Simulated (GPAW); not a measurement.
# NbRu3C (Pm-3m) in GPAW: further runs

One crystal, NbRu3C, is run at these levels: r2SCAN, PBE; tasks: equation of state, band structure.

Program: GPAW 26.7.0. These are calculated values, not measurements. Logs are shortened: lines on timing, memory, paths and dates and some standing lists are left out, and cuts for length are marked. The log counts tension as positive stress, the text compression.

## Step 1: The structure

It takes space group Pm-3m (No. 221, cubic). Conventional cell: a = 4.065 Å, b = 4.065 Å, c = 4.065 Å, α = 90.00°, β = 90.00°, γ = 90.00°. Ru (site symmetry 4/mmm) is surrounded by 2 C at 2.03 Å. Nb (site symmetry m-3m) has 12 Ru at 2.87 Å as nearest neighbours. C (site symmetry m-3m) has 6 Ru at 2.03 Å as nearest neighbours.

The cell comes from a database or a generator and needn't be the stable form of this composition.

## Step 2: Equation of state, r2SCAN

The input, run.py:

```python
from ase import Atoms
from ase.eos import EquationOfState
from ase.io import Trajectory
from ase.units import GPa
from gpaw import GPAW, PW

atoms = Atoms(['Ru', 'Ru', 'Ru', 'Nb', 'C'],
              cell=[[4.065138, 0.0, 0.0],
                    [0.0, 4.065138, 0.0],
                    [0.0, 0.0, 4.065138]],
              scaled_positions=[[0.5, 0.5, 0.0],
                                [0.5, 0.0, 0.5],
                                [0.0, 0.5, 0.5],
                                [0.0, 0.0, 0.0],
                                [0.5, 0.5, 0.5]],
              pbc=True)

traj = Trajectory('eos.traj', 'w')
volumes, energies = [], []
for x in [0.94, 0.96, 0.98, 1.0, 1.02, 1.04, 1.06]:
    a = atoms.copy()
    a.set_cell(atoms.cell * x**(1 / 3), scale_atoms=True)
    calc = GPAW(mode=PW(800),
                xc='MGGA_X_R2SCAN+MGGA_C_R2SCAN',
                kpts={'size': (5, 5, 5), 'gamma': True},
                occupations={'name': 'fermi-dirac', 'width': 0.05},
                nbands=56,
                convergence={'density': 1e-05, 'energy': 1e-05},
                maxiter=150,
                txt=f'eos-{x:.2f}.txt')
    a.calc = calc
    energies.append(a.get_potential_energy(force_consistent=True))
    volumes.append(a.get_volume())
    p = -a.get_stress()[:3].mean() / GPa
    calc.write(f'eos-{x:.2f}.gpw')
    traj.write(a)
    print(f'{x:.2f} {volumes[-1]:10.4f} A^3 {energies[-1]:14.6f} eV {p:9.3f} GPa', flush=True)

v0, e0, B = EquationOfState(volumes, energies, eos='birchmurnaghan').fit()
print(f'V0 = {v0:.4f} A^3, E0 = {e0:.6f} eV, B0 = {B / GPa:.2f} GPa')
```

Potentials or basis: GPAW PAW data sets (gpaw-data 1.2.1), pw.

Launch:

```sh
> OMP_NUM_THREADS=1 python run.py
```

Output:

```text
__  _  _
 | _ |_)|_||  |
 |__||  | ||/\| - 26.7.0

Input parameters:
  mode=PW(ecut=800.0),
  convergence={'density': 1e-05, 'energy': 1e-05},
  kpts=MonkhorstPack(size=(5, 5, 5), gamma=True),
  maxiter=150,
  nbands=56,
  occupations=Occupations(name='fermi-dirac', width=0.05),
  xc=XC(name='MGGA_X_R2SCAN+MGGA_C_R2SCAN')

Diagonalizing LCAO Hamiltonian
Converting LCAO to pw mode
   .---------.
  /|         |
 * |         |
 |Ru   C     |
 | |  Ru     |
 | .---------.
 |/    Ru   /
 Nb--------*

Atoms  # Å, Bohr magnetons
|   | symbol |        x |        y |        z |    initial magnetic moments |
|---|--------|----------|----------|----------|-----------------------------|
| 0 |     Ru | 2.005098 | 2.005098 | 0.000000 | ( 0.0000,  0.0000,  0.0000) |
| 1 |     Ru | 2.005098 | 0.000000 | 2.005098 | ( 0.0000,  0.0000,  0.0000) |
| 2 |     Ru | 0.000000 | 2.005098 | 2.005098 | ( 0.0000,  0.0000,  0.0000) |
| 3 |     Nb | 0.000000 | 0.000000 | 0.000000 | ( 0.0000,  0.0000,  0.0000) |
| 4 |      C | 2.005098 | 2.005098 | 2.005098 | ( 0.0000,  0.0000,  0.0000) |

Unit cell  # Å
| periodic |        x |        y |        z |  lengths |    angles |
|----------|----------|----------|----------|----------|-----------|
|      yes | 4.010197 | 0.000000 | 0.000000 | 4.010197 | 90.000000 |
|      yes | 0.000000 | 4.010197 | 0.000000 | 4.010197 | 90.000000 |
|      yes | 0.000000 | 0.000000 | 4.010197 | 4.010197 | 90.000000 |

Number of symmetries: 48
Symmetry operations  # r_c * U_cc + t_c -> r_c
|    | kind |            matrix            |
|----|------|------------------------------|
|  0 |  E   |  1, 0, 0,  0, 1, 0,  0, 0, 1 |
|  1 |  σ   |  1, 0, 0,  0, 1, 0,  0, 0,-1 |
|  2 |  σ   |  1, 0, 0,  0, 0, 1,  0, 1, 0 |
|  3 |  C4  |  1, 0, 0,  0, 0, 1,  0,-1, 0 |
|  4 |  C4  |  1, 0, 0,  0, 0,-1,  0, 1, 0 |
|  5 |  σ   |  1, 0, 0,  0, 0,-1,  0,-1, 0 |
|  6 |  σ   |  1, 0, 0,  0,-1, 0,  0, 0, 1 |
|  7 |  C2  |  1, 0, 0,  0,-1, 0,  0, 0,-1 |
|  8 |  σ   |  0, 1, 0,  1, 0, 0,  0, 0, 1 |
|  9 |  C2  |  0, 1, 0,  1, 0, 0,  0, 0,-1 |
| 10 |  C3  |  0, 1, 0,  0, 0, 1,  1, 0, 0 |
| 11 |  S6  |  0, 1, 0,  0, 0, 1, -1, 0, 0 |
| 12 |  S6  |  0, 1, 0,  0, 0,-1,  1, 0, 0 |
| 13 |  C3  |  0, 1, 0,  0, 0,-1, -1, 0, 0 |
| 14 |  C4  |  0, 1, 0, -1, 0, 0,  0, 0, 1 |
| 15 |  S4  |  0, 1, 0, -1, 0, 0,  0, 0,-1 |
| 16 |  C3  |  0, 0, 1,  1, 0, 0,  0, 1, 0 |
| 17 |  S6  |  0, 0, 1,  1, 0, 0,  0,-1, 0 |
| 18 |  σ   |  0, 0, 1,  0, 1, 0,  1, 0, 0 |
| 19 |  C4  |  0, 0, 1,  0, 1, 0, -1, 0, 0 |
| 20 |  C2  |  0, 0, 1,  0,-1, 0,  1, 0, 0 |
| 21 |  S4  |  0, 0, 1,  0,-1, 0, -1, 0, 0 |
| 22 |  S6  |  0, 0, 1, -1, 0, 0,  0, 1, 0 |
| 23 |  C3  |  0, 0, 1, -1, 0, 0,  0,-1, 0 |
| 24 |  S6  |  0, 0,-1,  1, 0, 0,  0, 1, 0 |
| 25 |  C3  |  0, 0,-1,  1, 0, 0,  0,-1, 0 |
| 26 |  C4  |  0, 0,-1,  0, 1, 0,  1, 0, 0 |
| 27 |  σ   |  0, 0,-1,  0, 1, 0, -1, 0, 0 |
| 28 |  S4  |  0, 0,-1,  0,-1, 0,  1, 0, 0 |
| 29 |  C2  |  0, 0,-1,  0,-1, 0, -1, 0, 0 |
| 30 |  C3  |  0, 0,-1, -1, 0, 0,  0, 1, 0 |
| 31 |  S6  |  0, 0,-1, -1, 0, 0,  0,-1, 0 |
| 32 |  C4  |  0,-1, 0,  1, 0, 0,  0, 0, 1 |
| 33 |  S4  |  0,-1, 0,  1, 0, 0,  0, 0,-1 |
| 34 |  S6  |  0,-1, 0,  0, 0, 1,  1, 0, 0 |
| 35 |  C3  |  0,-1, 0,  0, 0, 1, -1, 0, 0 |
| 36 |  C3  |  0,-1, 0,  0, 0,-1,  1, 0, 0 |
| 37 |  S6  |  0,-1, 0,  0, 0,-1, -1, 0, 0 |
| 38 |  σ   |  0,-1, 0, -1, 0, 0,  0, 0, 1 |
| 39 |  C2  |  0,-1, 0, -1, 0, 0,  0, 0,-1 |
| 40 |  σ   | -1, 0, 0,  0, 1, 0,  0, 0, 1 |
[... 94 lines left out ...]
    |   4s |  2.000 |     -58.361 |    1.323 |
    |   5s |  1.000 |      -3.980 |    1.323 |
    |   4p |  6.000 |     -34.526 |    1.323 |
    |   5p |  0.000 |      -1.111 |    1.323 |
    |   4d |  4.000 |      -3.041 |    1.244 |
    |    d |        |      24.171 |    1.244 |

    Using partial waves for Nb as LCAO basis

  C:
    name:    Carbon
    Z:       6.0
    valence: 4
    core:    2
    charge:  0.0  # [|e|]
    compensation charges:
      type: gauss
      rc: 0.20  # [Å]
      lmax: 2
    cutoffs:
      filter: 1.14  # [Å]
      core: 1.14  # [Å]
    projectors
    | kind |    occ | energy [eV] | rcut [Å] |
    |------|--------|-------------|----------|
    |   2s |  2.000 |     -13.751 |    0.635 |
    |   2p |  2.000 |      -5.284 |    0.635 |
    |    s |        |      13.461 |    0.635 |
    |    p |        |      21.927 |    0.635 |
    |    d |        |       0.000 |    0.635 |

    Using partial waves for C as LCAO basis

Reference energy: -474669.150853  # eV

eigensolver:
  PPCG
  Converge bands: occupied
  niter=2

density mixing:
  MSR1-Mixer
  Pratt-step length: 0.05
  Maximum mixing coefficient: 0.75
  Old densities: 10
  SVD Regularization: 0.005
  Good broyden scale: 1.0
  Trust region scale: 1.0
  Backstep threshold: 4.0
  History deletion threshold: 6.0
  Fourier metric: weight=20.0, sigma=0.015

occupation numbers:
  Fermi-Dirac:
    width: 0.0500  # eV

poisson solver:
  ecut: 6400.0  # eV

xc functional:
  name: MGGA_X_R2SCAN+MGGA_C_R2SCAN with 2 nearest neighbor stencil

convergence criteria:
- Maximum integral of absolute [dens]ity change: 1e-05 electrons / valence electron
- Maximum [total energy] change in last 3 cyles: 1e-05 eV / valence electron
- Maximum integral of absolute [eigenst]ate change: 4e-08 eV^2 / valence electron
maximum number of iterations: 150

SCF iterations
|iter     | |      energy | eigst |  dens |
|---------|-|-------------|-------|-------|
|iter:   1| | -118.652280 | +0.45 |       |
|iter:   2| |  -99.519254 | -1.13 | -1.02 |
|iter:   3| | -101.122827 | -0.96 | -1.09 |
|iter:   4| |  -96.419013 | -1.82 | -0.95 |
|iter:   5| |  -96.752854 | -2.13 | -1.45 |
|iter:   6| |  -96.736318 | -2.24 | -1.70 |
|iter:   7| |  -96.731999 | -3.43 | -2.09 |
|iter:   8| |  -96.743507 | -3.24 | -2.40 |
|iter:   9| |  -96.742899 | -4.80 | -2.97 |
|iter:  10| |  -96.742933c| -6.29 | -3.90 |
|iter:  11| |  -96.742911c| -7.11 | -4.27 |
|iter:  12| |  -96.742916c| -7.77c| -4.84 |
|iter:  13| |  -96.742916c| -8.38c| -5.56c|

Converged in 13 steps
Energy contributions relative to reference atoms: (reference = -474669.150853)

Energy contributions:
  Kinetic:          -3.298606
  Coulomb:         -10.504489
  Zero:             -0.995376
  External:          0.000000
  Xc:              -81.930004
  Entropy:          -0.028881
  Spinorbit:         0.000000
  ----------------------------
  Free energy:     -96.757357
  Extrapolated:    -96.742916

dipole moment: (-28.716628, -28.716628, -28.716628)  # |e|*Ang

Fermi level: 13.368
Eigenvalues  # (at kpt = [0.000, 0.000, 0.000])
| band index |      eig [eV] | occ [0-2] |
|------------|---------------|-----------|
|          0 |       -62.117 |     2.000 |
|        ... |               |           |
|         23 |         9.925 |     2.000 |
|         24 |         9.925 |     2.000 |
|         25 |         9.925 |     2.000 |
|         26 |        10.566 |     2.000 |
|         27 |        10.566 |     2.000 |
|         28 |        10.566 |     2.000 |
[... 8 lines left out ...]
|         37 |        16.555 |     0.000 |
|         38 |        16.555 |     0.000 |
|        ... |               |           |
|         55 |        37.330 |     0.000 |

No gap
No difference between direct/indirect transitions

Stress tensor  # eV/Ang^3
|         x |         y |         z |
|-----------|-----------|-----------|
| -0.032666 |  0.000000 |  0.000000 |
|  0.000000 | -0.032666 |  0.000000 |
|  0.000000 |  0.000000 | -0.032666 |

# Writing to eos-0.96.gpw (mode='')
```

stdout:

```text
0.94    63.1471 A^3     -96.683615 eV    12.295 GPa
0.96    64.4907 A^3     -96.757357 eV     5.234 GPa
0.98    65.8343 A^3     -96.775005 eV    -1.072 GPa
1.00    67.1778 A^3     -96.742731 eV    -6.702 GPa
1.02    68.5214 A^3     -96.665792 eV   -11.726 GPa
1.04    69.8649 A^3     -96.548965 eV   -16.209 GPa
1.06    71.2085 A^3     -96.396854 eV   -20.205 GPa
V0 = 65.6134 A^3, E0 = -96.775718 eV, B0 = 296.43 GPa
```

eos-0.98.txt:

```text
SCF iterations
|iter     | |      energy | eigst |  dens |
|---------|-|-------------|-------|-------|
|iter:   1| | -118.748148 | +0.44 |       |
|iter:   2| |  -99.526652 | -1.13 | -1.01 |
|iter:   3| | -101.330317 | -0.96 | -1.09 |
|iter:   4| |  -96.400421 | -1.81 | -0.94 |
|iter:   5| |  -96.778327 | -2.10 | -1.44 |
|iter:   6| |  -96.759248 | -2.20 | -1.67 |
[... 46 lines left out ...]
|         38 |        16.089 |     0.000 |
|        ... |               |           |
|         55 |        36.730 |     0.000 |

No gap
No difference between direct/indirect transitions

Stress tensor  # eV/Ang^3
|        x |        y |        z |
|----------|----------|----------|
| 0.006693 | 0.000000 | 0.000000 |
| 0.000000 | 0.006693 | 0.000000 |
| 0.000000 | 0.000000 | 0.006693 |

# Writing to eos-0.98.gpw (mode='')
```

Wall time 12 min (1 thread of Arm Neoverse V2, shared host); peak memory 1.2 GiB.

Results:

```yaml
Equilibrium_volume: "13.12 Å³/atom (rough: see the caveat)"
Bulk_modulus: 296 GPa (rough)
```

Energy against volume, from the lowest point:
```tsv
volume (Å³/atom)	energy (meV/atom)
12.629	18.28
12.898	3.53
13.167	0.00
13.436	6.45
13.704	21.84
13.973	45.21
14.242	75.63
```

Caveat: the PAW data sets were made with another functional, which shifts forces and pressure a little.

## Step 3: Band structure, PBE

The input, run.py:

```python
from ase import Atoms
from ase.dft.bandgap import bandgap
from ase.io import write
from ase.units import GPa
from gpaw import GPAW, PW

atoms = Atoms(['Ru', 'Ru', 'Ru', 'Nb', 'C'],
              cell=[[4.065138, 0.0, 0.0],
                    [0.0, 4.065138, 0.0],
                    [0.0, 0.0, 4.065138]],
              scaled_positions=[[0.5, 0.5, 0.0],
                                [0.5, 0.0, 0.5],
                                [0.0, 0.5, 0.5],
                                [0.0, 0.0, 0.0],
                                [0.5, 0.5, 0.5]],
              pbc=True)

calc = GPAW(mode=PW(800),
            xc='PBE',
            kpts={'size': (5, 5, 5), 'gamma': True},
            occupations={'name': 'fermi-dirac', 'width': 0.05},
            nbands=56,
            convergence={'density': 1e-05, 'energy': 1e-05},
            maxiter=150,
            txt='gpaw.txt')
atoms.calc = calc
energy = atoms.get_potential_energy()
forces = atoms.get_forces()
stress = atoms.get_stress()
calc.write('gs.gpw')
write('result.traj', atoms)
print(f'Energy: {energy:.6f} eV')
print('Forces (eV/A):')
print(forces.round(4))
print('Stress (GPa):', (stress / GPa).round(3))
print('Fermi level:', round(calc.get_fermi_level(), 4), 'eV')
print(f'Gap: {bandgap(calc)[0]:.4f} eV, direct: {bandgap(calc, direct=True)[0]:.4f} eV')

path = atoms.cell.bandpath('GXMGRX,MR', npoints=60, eps=1e-4)
bs_calc = calc.fixed_density(kpts=path, symmetry='off', nbands=77,
                             convergence={'bands': 'CBM+6.0', 'eigenstates': 1e-6}, txt='bands.txt')
bs = bs_calc.band_structure()
bs.write('bs.json')
print(f'Gap on the path: {bandgap(bs_calc)[0]:.4f} eV')
```

Potentials or basis: GPAW PAW data sets (gpaw-data 1.2.1), pw.

Launch:

```sh
> OMP_NUM_THREADS=1 python run.py
```

gpaw.txt:

```text
__  _  _
 | _ |_)|_||  |
 |__||  | ||/\| - 26.7.0

Input parameters:
  mode=PW(ecut=800.0),
  convergence={'density': 1e-05, 'energy': 1e-05},
  kpts=MonkhorstPack(size=(5, 5, 5), gamma=True),
  maxiter=150,
  nbands=56,
  occupations=Occupations(name='fermi-dirac', width=0.05),
  xc=XC(name='PBE')

Diagonalizing LCAO Hamiltonian
Converting LCAO to pw mode
   .---------.
  /|         |
 * |         |
 | |         |
 |Ru   C     |
 | .--Ru-----.
 |/    Ru   /
 Nb--------*

Atoms  # Å, Bohr magnetons
|   | symbol |        x |        y |        z |    initial magnetic moments |
|---|--------|----------|----------|----------|-----------------------------|
| 0 |     Ru | 2.032569 | 2.032569 | 0.000000 | ( 0.0000,  0.0000,  0.0000) |
| 1 |     Ru | 2.032569 | 0.000000 | 2.032569 | ( 0.0000,  0.0000,  0.0000) |
| 2 |     Ru | 0.000000 | 2.032569 | 2.032569 | ( 0.0000,  0.0000,  0.0000) |
| 3 |     Nb | 0.000000 | 0.000000 | 0.000000 | ( 0.0000,  0.0000,  0.0000) |
| 4 |      C | 2.032569 | 2.032569 | 2.032569 | ( 0.0000,  0.0000,  0.0000) |

Unit cell  # Å
| periodic |        x |        y |        z |  lengths |    angles |
|----------|----------|----------|----------|----------|-----------|
|      yes | 4.065138 | 0.000000 | 0.000000 | 4.065138 | 90.000000 |
|      yes | 0.000000 | 4.065138 | 0.000000 | 4.065138 | 90.000000 |
|      yes | 0.000000 | 0.000000 | 4.065138 | 4.065138 | 90.000000 |

Number of symmetries: 48
Symmetry operations  # r_c * U_cc + t_c -> r_c
|    | kind |            matrix            |
|----|------|------------------------------|
|  0 |  E   |  1, 0, 0,  0, 1, 0,  0, 0, 1 |
|  1 |  σ   |  1, 0, 0,  0, 1, 0,  0, 0,-1 |
[... 204 lines left out ...]
|iter:   1| |  -53.195730 | +0.34 |       |
|iter:   2| |  -51.845921 | -1.75 | -1.00 |
|iter:   3| |  -48.314659 | -1.07 | -1.05 |
|iter:   4| |  -49.900046 | -1.83 | -1.60 |
|iter:   5| |  -48.159562 | -2.15 | -1.27 |
|iter:   6| |  -48.243302 | -2.75 | -1.92 |
|iter:   7| |  -48.132649 | -3.37 | -1.68 |
|iter:   8| |  -48.131803 | -4.24 | -2.52 |
|iter:   9| |  -48.131735 | -5.72 | -3.39 |
|iter:  10| |  -48.131727c| -6.69 | -3.91 |
|iter:  11| |  -48.131727c| -8.15c| -4.59 |
|iter:  12| |  -48.131727c| -8.67c| -5.32c|

Converged in 12 steps
Energy contributions relative to reference atoms: (reference = -474669.150853)

Energy contributions:
  Kinetic:          -5.044436
  Coulomb:         -12.046996
  Zero:             -0.693031
  External:          0.000000
  Xc:              -30.331598
  Entropy:          -0.031330
  Spinorbit:         0.000000
  ----------------------------
  Free energy:     -48.147392
  Extrapolated:    -48.131727

dipole moment: (-29.085752, -29.085752, -29.085752)  # |e|*Ang

Fermi level: 12.684
Eigenvalues  # (at kpt = [0.000, 0.000, 0.000])
| band index |      eig [eV] | occ [0-2] |
|------------|---------------|-----------|
|          0 |       -60.526 |     2.000 |
|        ... |               |           |
|         23 |         9.492 |     2.000 |
|         24 |         9.492 |     2.000 |
|         25 |         9.492 |     2.000 |
|         26 |        10.174 |     2.000 |
|         27 |        10.174 |     2.000 |
|         28 |        10.174 |     2.000 |
[... 8 lines left out ...]
|         37 |        15.591 |     0.000 |
|         38 |        15.591 |     0.000 |
|        ... |               |           |
|         55 |        35.046 |     0.000 |

No gap
No difference between direct/indirect transitions

Forces  # eV/Ang
|        x |        y |        z |
|----------|----------|----------|
| -0.00000 | -0.00000 | -0.00000 |  # Ru   0
| -0.00000 | -0.00000 | -0.00000 |  # Ru   1
| -0.00000 | -0.00000 | -0.00000 |  # Ru   2
| -0.00000 |  0.00000 |  0.00000 |  # Nb   3
|  0.00000 |  0.00000 |  0.00000 |  # C    4

Stress tensor  # eV/Ang^3
|        x |        y |        z |
|----------|----------|----------|
| 0.021199 | 0.000000 | 0.000000 |
| 0.000000 | 0.021199 | 0.000000 |
| 0.000000 | 0.000000 | 0.021199 |

# Writing to gs.gpw (mode='')
```

It took 2.5 min on 1 thread of Arm Neoverse V2, shared host; peak memory 0.59 GiB.

What came out:

```yaml
Free_energy: -48.1474 eV
Pressure: -3.4 GPa
Band_gap_along_the_path: none (metal or under the smearing width)
```

Levels at the corners of the path, in eV from the Fermi level:
```csv
point,band 30,band 31,band 32,band 33,band 34,band 35
Γ,-1.32,-1.32,0.64,0.66,0.66,0.66
X,-1.36,-1.36,-0.71,-0.28,-0.28,0.55
M,-2.34,-1.57,-1.23,-0.88,0.37,0.37
Γ,-1.32,-1.32,0.64,0.66,0.66,0.66
R,0.24,0.24,0.24,0.43,0.43,0.43
X,-1.36,-1.36,-0.71,-0.28,-0.28,0.55
M,-2.34,-1.57,-1.23,-0.88,0.37,0.37
R,0.24,0.24,0.24,0.43,0.43,0.43
```
